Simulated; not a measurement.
# SnO2: a trial structure relaxed

Aim: relax a trial structure of SnO2 and see where it ends.

Computed with an electronic-structure code (DFT PBE+D3(BJ), scalar-relativistic, plane waves, PAW, unless a step's input says otherwise).

## (1) The starting structure

The structure is orthorhombic, space group Pmmm (No. 47). Conventional cell: a = 2.963 Å, b = 3.069 Å, c = 5.257 Å, α = 90.00°, β = 90.00°, γ = 90.00°. Around Sn (site symmetry mmm) lie 4 O at 1.99 Å. O (site symmetry mm2) has 2 Sn at 1.99 Å as nearest neighbours.

As a file:

```cif
data_structure
_symmetry_space_group_name_H-M 'P 1'
_symmetry_Int_Tables_number 1
_cell_length_a 2.9631
_cell_length_b 3.0690
_cell_length_c 5.2565
_cell_angle_alpha 90.000
_cell_angle_beta 90.000
_cell_angle_gamma 90.000
_cell_volume 47.80
loop_
_atom_site_label
_atom_site_type_symbol
_atom_site_fract_x
_atom_site_fract_y
_atom_site_fract_z
_atom_site_occupancy
Sn1 Sn 0.50000 0.50000 0.00000 1
O1 O 0.00000 0.50000 0.74826 1
O2 O 0.00000 0.50000 0.25174 1
```

The cell is invented: sheets of the AgO2 type stacked in turn (Pmmm, No. 47). Lengths come from tabulated atomic sizes and are only a guess.

## (2) The guess as it stands, on a coarse mesh

The input, input.yaml:

```yaml
crystal:
  lattice:
    - [2.96308069, 0.0, 0.0]
    - [0.0, 3.06899476, 0.0]
    - [0.0, 0.0, 5.2565378]
  atoms:
    - { symbol: Sn, position: [0.5, 0.5, 0.0] }
    - { symbol: O, position: [0.0, 0.5, 0.74826227] }
    - { symbol: O, position: [0.0, 0.5, 0.25173773] }
basis:
  ecutwfc: 420
kpoints:
  mp_grid: { grid: [6, 6, 4] }
hamiltonian:
  xc: pbe
  dispersion: d3bj
scf:
  occupations: { method: gaussian, width: 0.1 }
  lower_state_search: "off"
output:
  forces: true
  stress: true
  eigenvalues: true
```

Started as:

```sh
$ dft run input.yaml --threads 1 --pin off --max-ram 2048MiB --backend cpu --events-out ev --progress --plain --runs-dir out
```

What it wrote, shortened:

```text
[...]
SCF converged after 6 iterations
Free energy (F): -7156.163676 eV
[...]
E sigma→0 (E₀):  -7156.162217 eV
Entropy (-TS):   -0.002917 eV (-0.972 meV/atom)
Fermi energy:    5.780261 eV
[...]
--- Forces (eV/Å), atoms counted from 1 ---
  atom   1  Sn     0.00000000     0.00000000     0.00000000
  atom   2  O      0.00000000     0.00000000    -0.51542369
  atom   3  O      0.00000000     0.00000000     0.51542369
[...]
--- Stress (GPa, compression-positive) ---
       12.751027       0.000000       0.000000
        0.000000      13.439934       0.000000
        0.000000       0.000000       8.457266
  P = ⅓ Tr σ = 11.5494 GPa (115.494 kbar)
--- Band table (eV; the first three rows and the last of 48) ---
  k-point 0: bands = ["-16.2414", "-15.1499", "-15.1254", "-15.0962", "-15.0868", "-12.4165", "-11.5135", "-0.6881", "2.7650", "3.9065", "4.8012", "4.8963", "5.1261", "5.8659", "11.3627", "15.4240", "15.8211"]
[...]
```

It took 2 s on 1 thread of Arm Neoverse V2, shared host; peak memory 0.38 GiB.

The probe gives pressure 11.5 GPa, largest force 0.52 eV/Å, gap on this mesh none (metal). A guess like this is first relaxed loosely on the coarse mesh.

## (3) Coarse relaxation

Edit input.yaml of step 2 so:

```diff
@@ -23 +23,6 @@
   eigenvalues: true
+relax:
+  adjacent_minimum: "off"
+  f_tol: 0.04
+  max_steps: 70
+  cell: { stress_tol: 0.4 }
```

Started as:

```sh
$ dft run input.yaml --threads 1 --pin off --max-ram 2048MiB --backend cpu --events-out ev --progress --plain --runs-dir out
```

What it wrote:

```text
Warning: RAYON_NUM_THREADS=1 ignored (pool sized by the plan → 1); use --threads N
Engine: dft, aarch64-unknown-linux-gnu
Pseudopotentials: kind: paw
Pseudopotential: Sn, paw, valence charge 14, recommended cutoff 420 eV (normal), Sn.paw
Pseudopotential: O, paw, valence charge 6, recommended cutoff 420 eV (normal), O.paw
Functional definition: PBE
  parameter kappa = 0.804
  parameter beta = 0.06672455060314922
  exchange = pbe_x(kappa = kappa, mu = beta*pi^2/3)
  correlation = pbe_c(beta = beta)
Crystal: 3 atoms, lattice volume = 47.801 Å³
Basis set: ecut = 420 eV, 915 PW (Γ), exchange–correlation on 40×48×72 points (8 copies of the dense FFT grid, shifted against one another)
Bands: 17, of which v1, the nominal top of the filled ones, is band 13 counted from 1 (12 counted from 0)
Symmetry: 8 space group operations
Space group: Pmmm (ITA 47), of the structure as read, at distance tolerance 3.6e-5 Å
k-points: 48 of 144
Non-local potential: Sn, projectors of the file, l = 0: 2, l = 1: 2, l = 2: 2, l = 3: 2
Non-local potential: O, projectors of the file, l = 0: 2, l = 1: 2, l = 2: 1
PAW form: soft (Blöchl's): semilocal exchange-correlation on the pseudo side does not see the compensation charge
PAW one-centre angular grid: Sn, 590 points (default); XC on 64 Gauss nodes
PAW one-centre angular grid: O, 110 points (default); XC on 64 Gauss nodes
Initial density: superposition of atomic densities (neutral atoms: chi_scale 0, normalization atom), corrected by the library's trained network
Initial wavefunctions: pseudopotential atomic-orbital guess
Functional: x = pbe(κ = 0.804, μ = 0.2195149727645171), c = pbe(β = 0.06672455060314922)
SCF iter   1: F=—  HF=-7156.165204 eV  |F-HF|=—  |Δ(HF+E_count)|=         —  Δρ=4.14e-3  dr2=8.62e-3  ethr=1.77e-3  ⟨swp⟩=5.5  Hψ=4270  notcnv=0
preconditioner: auto → LDOS  [metal: Δε(μ)=0.023 eV  Ē_g=18.513 eV  σ=0.100 eV  W_gap=0.13  n_scr=16 (ndim 8)  ℏωp=27.4 eV  f_vac=0.167  D(μ)=0.56/eV (n_scr^D=2)  β→1.0]
SCF iter   2: F=—  HF=-7156.166448 eV  |F-HF|=—  |Δ(HF+E_count)|=   1.24e-3  Δρ=3.98e-3  dr2=1.08e-2  ethr=3.32e-5  ⟨swp⟩=2.1  Hψ=1758  notcnv=0
SCF iter   3: F=—  HF=-7156.164220 eV  |F-HF|=—  |Δ(HF+E_count)|=   2.23e-3  Δρ=1.84e-3  dr2=1.52e-3  ethr=3.32e-5  ⟨swp⟩=2.0  Hψ=1157  notcnv=0
SCF iter   4: F=—  HF=-7156.163874 eV  |F-HF|=—  |Δ(HF+E_count)|=   3.46e-4  Δρ=2.53e-4  dr2=4.19e-5  ethr=5.84e-6  ⟨swp⟩=2.0  Hψ=1004  notcnv=0
SCF iter   5: F=—  HF=-7156.163675 eV  |F-HF|=—  |Δ(HF+E_count)|=   1.99e-4  Δρ=3.35e-5  dr2=5.11e-7  ethr=1.61e-7  ⟨swp⟩=2.0  Hψ=1086  notcnv=0
SCF iter   6: F=-7156.163676 eV  HF=-7156.163676 eV  |F-HF|=2.54e-9  |Δ(HF+E_count)|=   7.10e-9  Δρ=5.02e-6  dr2=4.70e-9  ethr=3.85e-10  ⟨swp⟩=7.0  Hψ=4134  notcnv=0
SCF 1 converged in 6 iterations: F = -7156.163676 eV  dr2 = 4.70e-9
relax step   1: F+E_penalty+E_count = -7156.16367551 eV  Δ(F+E_penalty+E_count) = +0.000e0 eV  max|allowed force component| = 5.154e-1 eV/Å  Δτ_max = 0.0000 Å  P = +11.549 GPa  Ω = 47.801 Å³  (6 SCF iters, dr2 threshold 1.00e-7 eV, accepted)
Crystal: 3 atoms, lattice volume = 51.603 Å³
Basis set: ecut = 420 eV, 1013 PW (Γ), exchange–correlation on 40×48×72 points (8 copies of the dense FFT grid, shifted against one another)
Initial density: handed on by an earlier stage of this run
Initial wavefunctions: those handed on with the density
iter 1 solved again at ethr=6.06e-5 eV; its pass at ethr=3.10e-3 eV (dr2=1.57e-2 eV) is discarded
SCF iter   1: F=—  HF=-7156.357453 eV  |F-HF|=—  |Δ(HF+E_count)|=         —  Δρ=4.28e-3  dr2=1.50e-2  ethr=6.06e-5  ⟨swp⟩=1.8  Hψ=5535  notcnv=0
preconditioner: auto → LDOS  [metal: Δε(μ)=0.017 eV  Ē_g=18.075 eV  σ=0.100 eV  W_gap=0.09  n_scr=16 (ndim 8)  ℏωp=26.4 eV  f_vac=0.190  D(μ)=0.65/eV (n_scr^D=2)  β→1.0]
SCF iter   2: F=—  HF=-7156.354041 eV  |F-HF|=—  |Δ(HF+E_count)|=   3.41e-3  Δρ=2.48e-3  dr2=3.73e-3  ethr=5.76e-5  ⟨swp⟩=2.0  Hψ=1633  notcnv=0
SCF iter   3: F=—  HF=-7156.352401 eV  |F-HF|=—  |Δ(HF+E_count)|=   1.64e-3  Δρ=4.52e-4  dr2=9.85e-5  ethr=1.44e-5  ⟨swp⟩=2.0  Hψ=1443  notcnv=0
SCF iter   4: F=—  HF=-7156.352249 eV  |F-HF|=—  |Δ(HF+E_count)|=   1.52e-4  Δρ=2.74e-4  dr2=4.13e-5  ethr=3.79e-7  ⟨swp⟩=2.5  Hψ=1312  notcnv=0
SCF iter   5: F=—  HF=-7156.352240 eV  |F-HF|=—  |Δ(HF+E_count)|=   8.74e-6  Δρ=3.87e-5  dr2=8.17e-7  ethr=1.59e-7  ⟨swp⟩=2.1  Hψ=1010  notcnv=0
SCF iter   6: F=-7156.352240 eV  HF=-7156.352240 eV  |F-HF|=9.26e-9  |Δ(HF+E_count)|=   7.00e-8  Δρ=6.51e-6  dr2=1.26e-8  ethr=1.15e-9  ⟨swp⟩=6.9  Hψ=3875  notcnv=0
SCF 2 converged in 6 iterations: F = -7156.352240 eV  dr2 = 1.26e-8
relax step   2: F+E_penalty+E_count = -7156.35224027 eV  Δ(F+E_penalty+E_count) = -1.886e-1 eV  max|allowed force component| = 1.631e-1 eV/Å  Δτ_max = 0.0107 Å  P = +4.455 GPa  Ω = 51.603 Å³  energy of the carried Pulay correction = -1.387e-2 eV  (6 SCF iters, dr2 threshold 3.00e-7 eV, accepted)
Crystal: 3 atoms, lattice volume = 55.012 Å³
Basis set: ecut = 420 eV, 1091 PW (Γ), exchange–correlation on 40×48×72 points (8 copies of the dense FFT grid, shifted against one another)
iter 1 solved again at ethr=1.11e-4 eV; its pass at ethr=3.10e-3 eV (dr2=2.89e-2 eV) is discarded
SCF iter   1: F=—  HF=-7156.428847 eV  |F-HF|=—  |Δ(HF+E_count)|=         —  Δρ=5.13e-3  dr2=2.86e-2  ethr=1.11e-4  ⟨swp⟩=1.0  Hψ=5775  notcnv=0
preconditioner: auto → none  [insulator: Δε(μ)=0.159 eV  Ē_g=17.879 eV  σ=0.100 eV  W_gap=0.74  n_scr=16 (ndim 8)  ℏωp=25.5 eV  f_vac=0.206  D(μ)=0.32/eV (n_scr^D=0)  ε∞_Penn≈3.0]
SCF iter   2: F=—  HF=-7156.430308 eV  |F-HF|=—  |Δ(HF+E_count)|=   1.46e-3  Δρ=8.26e-3  dr2=4.86e-2  ethr=1.10e-4  ⟨swp⟩=3.0  Hψ=1697  notcnv=0
preconditioner: auto → LDOS  [metal: Δε(μ)=0.022 eV  Ē_g=17.912 eV  σ=0.100 eV  W_gap=0.12  n_scr=16 (ndim 8)  ℏωp=25.5 eV  f_vac=0.204  D(μ)=0.81/eV (n_scr^D=2)  β→1.0]
SCF iter   3: F=—  HF=-7156.422194 eV  |F-HF|=—  |Δ(HF+E_count)|=   8.11e-3  Δρ=9.68e-4  dr2=4.27e-4  ethr=1.10e-4  ⟨swp⟩=1.9  Hψ=1124  notcnv=0
SCF iter   4: F=—  HF=-7156.422312 eV  |F-HF|=—  |Δ(HF+E_count)|=   1.19e-4  Δρ=2.45e-4  dr2=2.77e-5  ethr=1.64e-6  ⟨swp⟩=2.3  Hψ=1402  notcnv=0
SCF iter   5: F=—  HF=-7156.422200 eV  |F-HF|=—  |Δ(HF+E_count)|=   1.13e-4  Δρ=1.16e-4  dr2=1.01e-5  ethr=1.07e-7  ⟨swp⟩=2.0  Hψ=1382  notcnv=0
SCF iter   6: F=-7156.422202 eV  HF=-7156.422202 eV  |F-HF|=2.37e-7  |Δ(HF+E_count)|=   1.70e-6  Δρ=1.54e-5  dr2=8.58e-8  ethr=1.15e-9  ⟨swp⟩=5.3  Hψ=4465  notcnv=0
SCF 3 converged in 6 iterations: F = -7156.422202 eV  dr2 = 8.58e-8
relax step   3: F+E_penalty+E_count = -7156.42220192 eV  Δ(F+E_penalty+E_count) = -6.996e-2 eV  max|allowed force component| = 7.876e-2 eV/Å  Δτ_max = 0.0085 Å  P = +0.810 GPa  Ω = 55.012 Å³  energy of the carried Pulay correction = -2.544e-2 eV  (6 SCF iters, dr2 threshold 3.00e-7 eV, accepted)
[... from here on, the SCF cycles and remarks between the steps are left out ...]
relax step   4: F+E_penalty+E_count = -7156.43602552 eV  Δ(F+E_penalty+E_count) = -1.382e-2 eV  max|allowed force component| = 1.410e-1 eV/Å  Δτ_max = 0.0115 Å  P = -0.658 GPa  Ω = 57.437 Å³  energy of the carried Pulay correction = -3.321e-2 eV  (6 SCF iters, dr2 threshold 3.00e-7 eV, accepted)
relax step   5: F+E_penalty+E_count = -7156.43697426 eV  Δ(F+E_penalty+E_count) = -9.487e-4 eV  max|allowed force component| = 6.588e-2 eV/Å  Δτ_max = 0.0041 Å  P = -0.286 GPa  Ω = 57.435 Å³  energy of the carried Pulay correction = -3.321e-2 eV  (4 SCF iters, dr2 threshold 3.00e-7 eV, accepted)
relax step   6: F+E_penalty+E_count = -7156.43720877 eV  Δ(F+E_penalty+E_count) = -2.345e-4 eV  max|allowed force component| = 6.991e-3 eV/Å  Δτ_max = 0.0036 Å  P = +0.020 GPa  Ω = 57.434 Å³  energy of the carried Pulay correction = -3.320e-2 eV  (4 SCF iters, dr2 threshold 3.00e-7 eV, accepted)
relax step   7: F+E_penalty+E_count = -7156.55383595 eV  Δ(F+E_penalty+E_count) = -1.166e-1 eV  max|allowed force component| = 1.702e-3 eV/Å  Δτ_max = 0.0000 Å  P = +2.398 GPa  Ω = 57.434 Å³  stress off target by 4.33e0 GPa  SCF on the basis re-selected at this cell (its energy is not comparable with the rows above)  (7 SCF iters)
relax step   8: F+E_penalty+E_count = -7156.59956833 eV  Δ(F+E_penalty+E_count) = -4.573e-2 eV  max|allowed force component| = 1.966e-2 eV/Å  Δτ_max = 0.0164 Å  P = +1.439 GPa  Ω = 60.745 Å³  energy of the carried Pulay correction = -1.309e-2 eV  (6 SCF iters, dr2 threshold 3.00e-7 eV, accepted)
relax step   9: F+E_penalty+E_count = -7156.60683566 eV  Δ(F+E_penalty+E_count) = -7.267e-3 eV  max|allowed force component| = 2.884e-2 eV/Å  Δτ_max = 0.0258 Å  P = +0.256 GPa  Ω = 64.690 Å³  energy of the carried Pulay correction = -3.631e-2 eV  (6 SCF iters, dr2 threshold 3.00e-7 eV, accepted)
relax step  10: F+E_penalty+E_count = -7156.59585260 eV  Δ(F+E_penalty+E_count) = +1.098e-2 eV  max|allowed force component| = 3.753e-2 eV/Å  Δτ_max = 0.0076 Å  P = -0.065 GPa  Ω = 66.468 Å³  energy of the carried Pulay correction = -4.869e-2 eV  (6 SCF iters, dr2 threshold 3.00e-7 eV, accepted)
relax step  11: F+E_penalty+E_count = -7156.60089040 eV  Δ(F+E_penalty+E_count) = -5.038e-3 eV  max|allowed force component| = 4.664e-4 eV/Å  Δτ_max = 0.0011 Å  P = -0.053 GPa  Ω = 65.966 Å³  energy of the carried Pulay correction = -4.521e-2 eV  (5 SCF iters, dr2 threshold 3.00e-7 eV, accepted)
relax step  12: F+E_penalty+E_count = -7156.66852614 eV  Δ(F+E_penalty+E_count) = -6.764e-2 eV  max|allowed force component| = 7.106e-3 eV/Å  Δτ_max = 0.0000 Å  P = +0.596 GPa  Ω = 65.966 Å³  stress off target by 1.58e0 GPa  SCF on the basis re-selected at this cell (its energy is not comparable with the rows above)  (6 SCF iters)
relax step  13: F+E_penalty+E_count = -7156.67639054 eV  Δ(F+E_penalty+E_count) = -7.864e-3 eV  max|allowed force component| = 3.535e-3 eV/Å  Δτ_max = 0.0081 Å  P = +0.475 GPa  Ω = 68.038 Å³  energy of the carried Pulay correction = -6.585e-3 eV  (5 SCF iters, dr2 threshold 3.00e-7 eV, accepted)
relax step  14: F+E_penalty+E_count = -7156.67344553 eV  Δ(F+E_penalty+E_count) = +2.945e-3 eV  max|allowed force component| = 1.151e-2 eV/Å  Δτ_max = 0.0140 Å  P = +0.129 GPa  Ω = 71.461 Å³  energy of the carried Pulay correction = -2.093e-2 eV  (6 SCF iters, dr2 threshold 3.00e-7 eV, accepted)
relax step  15: F+E_penalty+E_count = -7156.66853713 eV  Δ(F+E_penalty+E_count) = +4.908e-3 eV  max|allowed force component| = 1.240e-3 eV/Å  Δτ_max = 0.0041 Å  P = +0.008 GPa  Ω = 72.526 Å³  energy of the carried Pulay correction = -2.645e-2 eV  (7 SCF iters, accepted)
relax step  16: F+E_penalty+E_count = -7156.70467066 eV  Δ(F+E_penalty+E_count) = -3.613e-2 eV  max|allowed force component| = 1.359e-3 eV/Å  Δτ_max = 0.0000 Å  P = +0.220 GPa  Ω = 72.526 Å³  stress off target by 7.16e-1 GPa  SCF on the basis re-selected at this cell (its energy is not comparable with the rows above)  (6 SCF iters)
relax step  17: F+E_penalty+E_count = -7156.70392291 eV  Δ(F+E_penalty+E_count) = +7.478e-4 eV  max|allowed force component| = 1.014e-3 eV/Å  Δτ_max = 0.0095 Å  P = +0.104 GPa  Ω = 75.193 Å³  energy of the carried Pulay correction = -7.847e-3 eV  (6 SCF iters, dr2 threshold 3.00e-7 eV, accepted)
relax step  18: F+E_penalty+E_count = -7156.69701409 eV  Δ(F+E_penalty+E_count) = +6.909e-3 eV  max|allowed force component| = 1.281e-3 eV/Å  Δτ_max = 0.0063 Å  P = -0.018 GPa  Ω = 77.576 Å³  energy of the carried Pulay correction = -1.668e-2 eV  (7 SCF iters, accepted)
iter 1 solved again at ethr=3.72e-7 eV; its pass at ethr=3.10e-3 eV (dr2=9.67e-5 eV) is discarded
SCF iter   1: F=—  HF=-7156.717996 eV  |F-HF|=—  |Δ(HF+E_count)|=         —  Δρ=6.69e-4  dr2=5.51e-5  ethr=3.72e-7  ⟨swp⟩=3.1  Hψ=6729  notcnv=0
preconditioner: auto → none  [insulator: Δε(μ)=1.034 eV  Ē_g=17.374 eV  σ=0.100 eV  W_gap=1.00  n_scr=12 (ndim 8)  ℏωp=21.5 eV  f_vac=0.381  D(μ)=0.00/eV (n_scr^D=0)  ε∞_Penn≈2.5]
SCF iter   2: F=—  HF=-7156.718371 eV  |F-HF|=—  |Δ(HF+E_count)|=   3.75e-4  Δρ=3.26e-4  dr2=2.85e-5  ethr=2.12e-7  ⟨swp⟩=2.0  Hψ=1234  notcnv=0
SCF iter   3: F=—  HF=-7156.718514 eV  |F-HF|=—  |Δ(HF+E_count)|=   1.43e-4  Δρ=1.94e-4  dr2=1.22e-5  ethr=1.10e-7  ⟨swp⟩=2.0  Hψ=1116  notcnv=0
SCF iter   4: F=—  HF=-7156.718575 eV  |F-HF|=—  |Δ(HF+E_count)|=   6.13e-5  Δρ=2.27e-5  dr2=1.11e-7  ethr=4.69e-8  ⟨swp⟩=2.0  Hψ=1133  notcnv=0
SCF iter   5: F=—  HF=-7156.718577 eV  |F-HF|=—  |Δ(HF+E_count)|=   2.44e-6  Δρ=4.04e-6  dr2=4.26e-9  ethr=4.26e-10  ⟨swp⟩=2.0  Hψ=1188  notcnv=0
SCF iter   6: F=-7156.718577 eV  HF=-7156.718577 eV  |F-HF|=7.00e-11  |Δ(HF+E_count)|=   1.22e-8  Δρ=3.91e-7  dr2=1.20e-10  ethr=7.38e-12  ⟨swp⟩=6.0  Hψ=3489  notcnv=0
SCF 19 converged in 6 iterations: F = -7156.718577 eV  dr2 = 1.20e-10
relax step  19: F+E_penalty+E_count = -7156.71857747 eV  Δ(F+E_penalty+E_count) = -2.156e-2 eV  max|allowed force component| = 1.014e-3 eV/Å  Δτ_max = 0.0000 Å  P = +0.100 GPa  Ω = 77.576 Å³  stress off target by 3.97e-1 GPa  SCF on the basis re-selected at this cell (its energy is not comparable with the rows above)  (6 SCF iters)
basis re-selected at this cell: Δ(F+E_penalty+E_count) = -2.156e-2 eV, ΔP = +0.118 GPa vs the last step (what re-selecting the basis moved, of the pressure what is left beyond the Pulay correction that the steps carried, after the strain that the cell walked since its last selection, with what the two solves' SCF thresholds leave and, on support functions, any second-order correction that the steps lacked; it is no measure of the basis error at this ecutwfc). This SCF's stress stands 3.97e-1 GPa from its target on what of the cell is left free (relax.cell.stress_tol is 4.00e-1 GPa) and its largest allowed force component is 1.01e-3 eV/Å (relax.f_tol is 4.00e-2 eV/Å): within both
SCF converged after 6 iterations
Free energy (F): -7156.718577 eV
Harris-Foulkes:  -7156.718577 eV  (|F-HF|=7.00e-11)
Internal energy: -7156.718577 eV  (E = F + TS)
E sigma→0 (E₀):  -7156.718577 eV
Fermi energy:    1.481975 eV
--- Per-component energies (eV) ---
  E_band       = -278.099261
  E_kinetic    = 533.369336
  E_local      = -3030.334911  (includes V_loc(G=0)·N_el)
  E_nonlocal   = 65.948755
  E_hartree    = 1434.554899
  E_xc         = -526.322780
  E_vxc        = -279.740081  (∫ρ·V_xc dr)
  E_paw        = -4458.542315  (= ΣΔE_a)
  E_vpaw       = -436.457211  (= ΣTr[D̂ρ^β])
  E_aug_tail   = 0.004702  (compensation charges beyond the density's cutoff)
  E_ewald      = -1175.119671
  E_disp       = -0.276593  (pairwise vdW)
  E_smearing   = -0.000000  (= −TS)
  E_closure    = -0.000000  (closes the sum)
  Σ components = -7156.718577   (vs F -7156.718577, Δ=0.00e0)
--- Forces (eV/Å), atoms counted from 1 ---
  atom   1  Sn     0.00000000     0.00000000     0.00000000
  atom   2  O      0.00000000     0.00000000     0.00101355
  atom   3  O      0.00000000     0.00000000    -0.00101355
  max |Σ_I F_I| component: 0.00e0 eV/Å
--- Stress (GPa, compression-positive) ---
       -0.076807       0.000000       0.000000
        0.000000       0.396600       0.000000
        0.000000       0.000000      -0.019763
  P = ⅓ Tr σ = 0.1000 GPa (1.000 kbar)
--- Band table (eV; the first three rows and the last of 48) ---
  k-point 0: bands = ["-20.4217", "-19.6698", "-19.5973", "-19.5131", "-19.5051", "-16.2464", "-15.6850", "-4.0857", "-1.6803", "-1.3946", "0.0139", "0.1554", "0.3490", "1.9915", "6.2367", "7.1589", "8.6145"]
  k-point 1: bands = ["-20.4208", "-19.6698", "-19.5973", "-19.5130", "-19.5052", "-16.2315", "-15.7070", "-3.9816", "-1.6563", "-1.3831", "-0.1501", "-0.0268", "0.3319", "2.2450", "6.2564", "6.6519", "8.7816"]
  k-point 2: bands = ["-20.4199", "-19.6698", "-19.5973", "-19.5129", "-19.5052", "-16.2152", "-15.7300", "-3.8677", "-1.6311", "-1.3711", "-0.4226", "-0.0685", "0.3150", "2.4667", "6.2687", "6.2759", "8.9078"]
  k-point 47: bands = ["-20.4400", "-19.8253", "-19.7530", "-19.6445", "-19.2128", "-16.0550", "-13.8274", "-5.7314", "-3.1753", "-2.1873", "-0.4031", "-0.0487", "0.5109", "3.1515", "5.2801", "9.4223", "10.1541"]
--- Relaxed structure (15 steps of the walk, 15 accepted, 4 SCFs on fresh bases) ---
  F+E_penalty+E_count = -7156.71857747 eV   max|allowed force component| = 1.014e-3 eV/Å   (the final SCF, on the basis selected at the relaxed cell)
  cell:  # Å, volume = 77.5762 Å³
    - [3.023811644304019, 0.0, 0.0]
    - [0.0, 4.348517331328442, 0.0]
    - [0.0, 0.0, 5.899736148237103]
  atoms:
    - { symbol: Sn, position: [0.5, 0.5, 0.0] }
    - { symbol: O, position: [-2.7082313784757186e-36, 0.5, 0.772840638553873] }
    - { symbol: O, position: [-2.7082313784757186e-36, 0.5, 0.22715936144612697] }
```

Run time: 55 s. Hardware: 1 thread of Arm Neoverse V2, shared host; peak memory 0.43 GiB.

The steps of the relaxation:

```csv
step,energy from step 1 (eV/cell),largest force component (eV/Å),pressure (GPa),volume (Å³)
1,0.0000,0.5154,11.55,47.80
2,-0.1886,0.1631,4.46,51.60
3,-0.2585,0.0788,0.81,55.01
4,-0.2724,0.1410,-0.66,57.44
5,-0.2733,0.0659,-0.29,57.43
6,-0.2735,0.0070,0.02,57.43
7,-0.3902,0.0017,2.40,57.43
8,-0.4359,0.0197,1.44,60.74
9,-0.4432,0.0288,0.26,64.69
10,-0.4322,0.0375,-0.07,66.47
11,-0.4372,0.0005,-0.05,65.97
12,-0.5049,0.0071,0.60,65.97
13,-0.5127,0.0035,0.47,68.04
14,-0.5098,0.0115,0.13,71.46
15,-0.5049,0.0012,0.01,72.53
16,-0.5410,0.0014,0.22,72.53
17,-0.5402,0.0010,0.10,75.19
18,-0.5333,0.0013,-0.02,77.58
19,-0.5549,0.0010,0.10,77.58
```

Step 1 is the start. Steps 7, 12, 16, 19 each repeat the geometry before them on a plane-wave basis chosen anew, so the energy can jump there without any move. The walk judges its steps with a correction for the finite basis (Pulay term) that this column leaves out, so accepted steps can climb here and lower ones be refused.

|  | before | after | change |
| --- | --- | --- | --- |
| a (Å) | 2.963 | 3.024 | +2.0 % |
| b (Å) | 3.069 | 4.349 | +41.7 % |
| c (Å) | 5.257 | 5.900 | +12.2 % |
| volume (Å³/atom) | 15.93 | 25.86 | +62.3 % |
| shortest distance (Å) | 1.986 | 2.020 | +1.7 % |
| space group (0.01 Å) | Pmmm | Pmmm | same |

Forces and stress were held to the start's 8 operations: a distortion of lower symmetry was not tested.

[end of part 1 of 2]
